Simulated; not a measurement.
# InPt (R-3m): further runs, part 2 of 2

The steps go on from the part before.

## 3. Relaxation of cell and atoms, PBE+D3(BJ)

input.yaml reads:

```yaml
crystal:
  lattice:
    - [1.5824430615, 0.9136239275, 4.3286344515]
    - [-1.5824430615, 0.9136239275, 4.3286344515]
    - [0.0, -1.8272478551, 4.3286344515]
  atoms:
    - { symbol: Pt, position: [0.0, 0.0, 0.0] }
    - { symbol: In, position: [0.5, 0.5, 0.5] }
hamiltonian:
  xc: pbe
  pseudopotentials: { kind: paw }
  dispersion: d3bj
kpoints:
  mp_grid: { grid: [10, 10, 10] }
scf:
  occupations: { method: fermi_dirac, width: 0.05 }
output:
  forces: true
  stress: true
  eigenvalues: true
relax:
  f_tol: 0.01
  max_steps: 40
  cell: { stress_tol: 0.05 }
```

Potentials or basis: built-in PAW.

Command:

```bash
> dft run input.yaml --threads 2 --pin off --max-ram 5632MiB --backend cpu --events-out ev --progress --plain --runs-dir out
```

Output:

```text
Warning: RAYON_NUM_THREADS=2 ignored (pool sized by the plan → 2); use --threads N
basis.fft_grid_basis auto: the FFT boxes are laid along the combinations [[1, 0, -1], [0, 1, -1], [0, 0, 1]] of the cell's own vectors, 3.165, 3.165 and 4.699 Å long. The dense box has 24×24×32 points. Along the cell's own vectors, as sized, it would have 32×32×32, 1.78 times as many. Of the 12 symmetry operations that the crystal satisfies within crystal.symmetry.tolerance (time reversal apart; of a slab, those that keep its plane) the dense box along the cell's own vectors carries 12, and the one as laid loses 8 of those. basis.fft_grid_basis: typed keeps the cell's own vectors: state it where this run's energies or levels are differenced outside the engine with another run's, or held beside a run that keeps those vectors.
Engine: dft, aarch64-unknown-linux-gnu
Pseudopotentials: kind: paw
Pseudopotential: Pt, paw, valence charge 18, recommended cutoff 420 eV (normal), Pt.paw
Pseudopotential: In, paw, valence charge 13, recommended cutoff 420 eV (normal), In.paw
Functional definition: PBE
  parameter kappa = 0.804
  parameter beta = 0.06672455060314922
  exchange = pbe_x(kappa = kappa, mu = beta*pi^2/3)
  correlation = pbe_c(beta = beta)
Crystal: 2 atoms, lattice volume = 37.549 Å³
Basis set: ecut = 420 eV, 717 PW (Γ), FFT grids on a1−a3, a2−a3, a3, exchange–correlation on 48×48×64 points (8 copies of the dense FFT grid, shifted against one another)
Bands: 20, of which v1, the nominal top of the filled ones, is band 16 counted from 1 (15 counted from 0)
Symmetry: 12 space group operations
Space group: R-3m (ITA 166), of the structure as read, at distance tolerance 3.3e-5 Å
k-points: 116 of 1000
Non-local potential: Pt, projectors of the file, l = 0: 3, l = 1: 2, l = 2: 2, l = 3: 1
Non-local potential: In, projectors of the file, l = 0: 2, l = 1: 2, l = 2: 2, l = 3: 2
[... 106 lines left out ...]
  Σ components = -18122.484879   (vs F -18122.484879, Δ=0.00e0)
--- Forces (eV/Å), atoms counted from 1 ---
  atom   1  Pt     0.00000000     0.00000000     0.00000000
  atom   2  In     0.00000000     0.00000000    -0.00000000
  max |Σ_I F_I| component: 3.37e-29 eV/Å
--- Stress (GPa, compression-positive) ---
        0.004957      -0.000000       0.000000
       -0.000000       0.004957      -0.000000
        0.000000      -0.000000       0.014107
  P = ⅓ Tr σ = 0.0080 GPa (0.080 kbar)
--- Band table (eV; the first three rows and the last of 116) ---
  k-point 0: bands = ["-80.5470", "-34.9319", "-34.6926", "-34.6926", "2.7162", "2.7794", "2.7794", "3.1418", "3.1418", "6.8134", "12.7382", "14.6868", "14.6868", "15.6490", "15.6490", "16.0340", "20.5251", "28.7160", "28.7160", "29.1054"]
  k-point 1: bands = ["-80.5466", "-34.9308", "-34.7027", "-34.6952", "2.7370", "2.7837", "2.8287", "3.1099", "3.1377", "7.0625", "12.8947", "14.5042", "14.8358", "14.8500", "15.5651", "17.0508", "20.6384", "27.0093", "28.3756", "29.0519"]
  k-point 2: bands = ["-80.5456", "-34.9279", "-34.7290", "-34.7019", "2.6863", "2.8958", "2.9596", "3.0277", "3.1278", "7.8040", "13.1775", "13.9942", "14.3862", "15.2857", "15.3672", "18.0838", "21.2013", "24.0226", "27.6392", "28.7599"]
  k-point 115: bands = ["-80.5470", "-34.9333", "-34.6927", "-34.6927", "2.7554", "2.7961", "2.7961", "3.1764", "3.1764", "8.7619", "9.9561", "13.8150", "14.5287", "14.5287", "15.4693", "15.4693", "28.2857", "29.2146", "30.6220", "30.6220"]
--- Relaxed structure (6 steps of the walk, 5 accepted, 1 SCFs on fresh bases) ---
  F+E_penalty+E_count = -18122.48487863 eV   max|allowed force component| = 1.683e-29 eV/Å   (the final SCF, on the basis selected at the relaxed cell)
  cell:  # Å, volume = 35.9182 Å³
    - [1.546027316418871, 0.8925992872922467, 4.338001316064749]
    - [-1.546027316418871, 0.8925992872922467, 4.338001316064749]
    - [2.0743470030011221e-35, -1.785198574634602, 4.338001316054439]
  atoms:
    - { symbol: Pt, position: [-1.2377201194795345e-36, -6.942694177606077e-36, 3.014839291013161e-37] }
    - { symbol: In, position: [0.5, 0.5, 0.5] }
```

Run time: 15 s. Hardware: 2 threads of Arm Neoverse V2, shared host; peak memory 0.38 GiB.

What came out:

```
Free energy                            : -18122.4849 eV
Relaxed volume                         : 17.96 Å³/atom
Relaxed cell                           : a = 4.691 Å, b = 4.691 Å, c = 4.691 Å, α = 38.49°, β = 38.49°, γ = 38.49°
Space group after relaxing (to 0.05 Å) : R-3m (No. 166)
Energy gained by relaxing              : 14.7 meV/atom
Ionic steps                            : 6
Pressure after relaxing                : 0.0 GPa
Band gap on the k mesh                 : none (metal or under the smearing width)
```

Step by step:
| step | energy change (eV) | largest force (eV/Å) | volume (Å³) |
| --- | --- | --- | --- |
| 1 | 0.0000 | 0.0000 | 37.55 |
| 2 | -0.0286 | 0.0000 | 36.20 |
| 3 | -0.0302 | 0.0000 | 35.87 |
| 4 | -0.0302 | 0.0000 | 35.90 |
| 5 | -0.0302 | 0.0000 | 35.92 |
| 6 | -0.0295 | 0.0000 | 35.92 |

Final structure:
```yaml
crystal:
  lattice:
    - [1.54603, 0.89260, 4.33800]
    - [-1.54603, 0.89260, 4.33800]
    - [0.00000, -1.78520, 4.33800]
  atoms:
    - { symbol: Pt, position: [0.00000, 0.00000, 0.00000] }
    - { symbol: In, position: [0.50000, 0.50000, 0.50000] }
```

Levels at points of the mesh, in eV from the Fermi level:
```tsv
k point	band 13	band 14	band 15	band 16	band 17	band 18	band 19	band 20
(0.00, 0.00, 0.00)	-2.97	-2.00	-2.00	-1.62	2.87	11.06	11.06	11.45
(0.00, 0.00, -0.50)	-3.96	-2.88	-0.86	0.53	3.29	4.71	8.63	8.88
(0.00, -0.50, -0.50)	-2.78	-2.31	-0.84	-0.58	1.04	3.75	5.52	9.74
(-0.50, -0.50, -0.50)	-3.12	-3.12	-2.18	-2.18	10.63	11.56	12.97	12.97
```

Caveat: the plane-wave basis is chosen anew once the cell has moved, so the energies of steps on either side of that aren't comparable; pairwise dispersion overbinds metals, which lowers pressure and volume. The run has no spin-orbit coupling, so splittings on Pt are missing.

## 4. Relaxation of cell and atoms, PBE+D3(BJ)-ATM

input.yaml: that of step 3 with these lines changed.

```diff
@@ -11,3 +11,3 @@
   pseudopotentials: { kind: paw }
-  dispersion: d3bj
+  dispersion: d3bjatm
 kpoints:
@@ -20,2 +20,6 @@
   eigenvalues: true
+  write_density: true
+  write_potential: true
+  elf: true
+  volumetric_format: npy
 relax:
```

Command:

```bash
> dft run input.yaml --threads 2 --pin off --max-ram 5632MiB --backend cpu --events-out ev --progress --plain --runs-dir out
```

It took 16 s on 2 threads of Arm Neoverse V2, shared host; peak memory 0.38 GiB.

It converged, with:

```yaml
Free_energy: -18122.3723 eV
Relaxed_volume: 18.09 Å³/atom
Relaxed_cell: a = 4.696 Å, b = 4.696 Å, c = 4.696 Å, α = 38.57°, β = 38.57°, γ = 38.57°
Space_group_after_relaxing_to_0.05_Å: R-3m (No. 166)
Energy_gained_by_relaxing: 10.3 meV/atom
Ionic_steps: 6
Pressure_after_relaxing: 0.0 GPa
Band_gap_on_the_k_mesh: none (metal or under the smearing width)
```

Step by step:
| step | energy change (eV) | largest force (eV/Å) | volume (Å³) |
| --- | --- | --- | --- |
| 1 | 0.0000 | 0.0000 | 37.55 |
| 2 | -0.0201 | 0.0000 | 36.42 |
| 3 | -0.0213 | 0.0000 | 36.14 |
| 4 | -0.0213 | 0.0000 | 36.16 |
| 5 | -0.0213 | 0.0000 | 36.18 |
| 6 | -0.0207 | 0.0000 | 36.18 |

Final structure:
```
Pt In
1.0
     1.55103    0.89549    4.34130
    -1.55103    0.89549    4.34130
     0.00000   -1.79098    4.34130
Pt In
1 1
Direct
  0.00000 0.00000 0.00000
  0.50000 0.50000 0.50000
```

Levels at points of the mesh, in eV from the Fermi level:
```tsv
k point	band 14	band 15	band 16	band 17	band 18	band 19
(0.00, 0.00, 0.00)	-2.00	-2.00	-1.57	2.87	10.97	10.97
(0.00, 0.00, -0.50)	-2.86	-0.87	0.52	3.29	4.69	8.58
(0.00, -0.50, -0.50)	-2.30	-0.85	-0.57	1.01	3.70	5.48
(-0.50, -0.50, -0.50)	-3.10	-2.17	-2.17	10.65	11.55	12.86
```

Caveat: the plane-wave basis is chosen anew once the cell has moved, so the energies of steps on either side of that aren't comparable; pairwise dispersion overbinds metals, which lowers pressure and volume.

## 5. The runs side by side

| level | gap on the mesh (eV) | pressure (GPa) | relaxed volume (Å³/atom) |
| --- | --- | --- | --- |
| PBE | none | 0.0 | 18.68 |
| PBE+D3(BJ) | none | 0.0 | 17.96 |
| PBE+D3(BJ)-ATM | none | 0.0 | 18.09 |

Alike in all rows: task relaxation of cell and atoms; potentials or basis built-in PAW; no spin polarisation; cell relaxed; k mesh 10 × 10 × 10; cutoff (eV) 420; smearing fermi-dirac 0.05 eV.

Caveats: the plane-wave basis is chosen anew once the cell has moved, so the energies of steps on either side of that aren't comparable; pairwise dispersion overbinds metals, which lowers pressure and volume (some runs).

Total energies depend on the potentials used, so only differences within one code and one set of settings carry meaning.
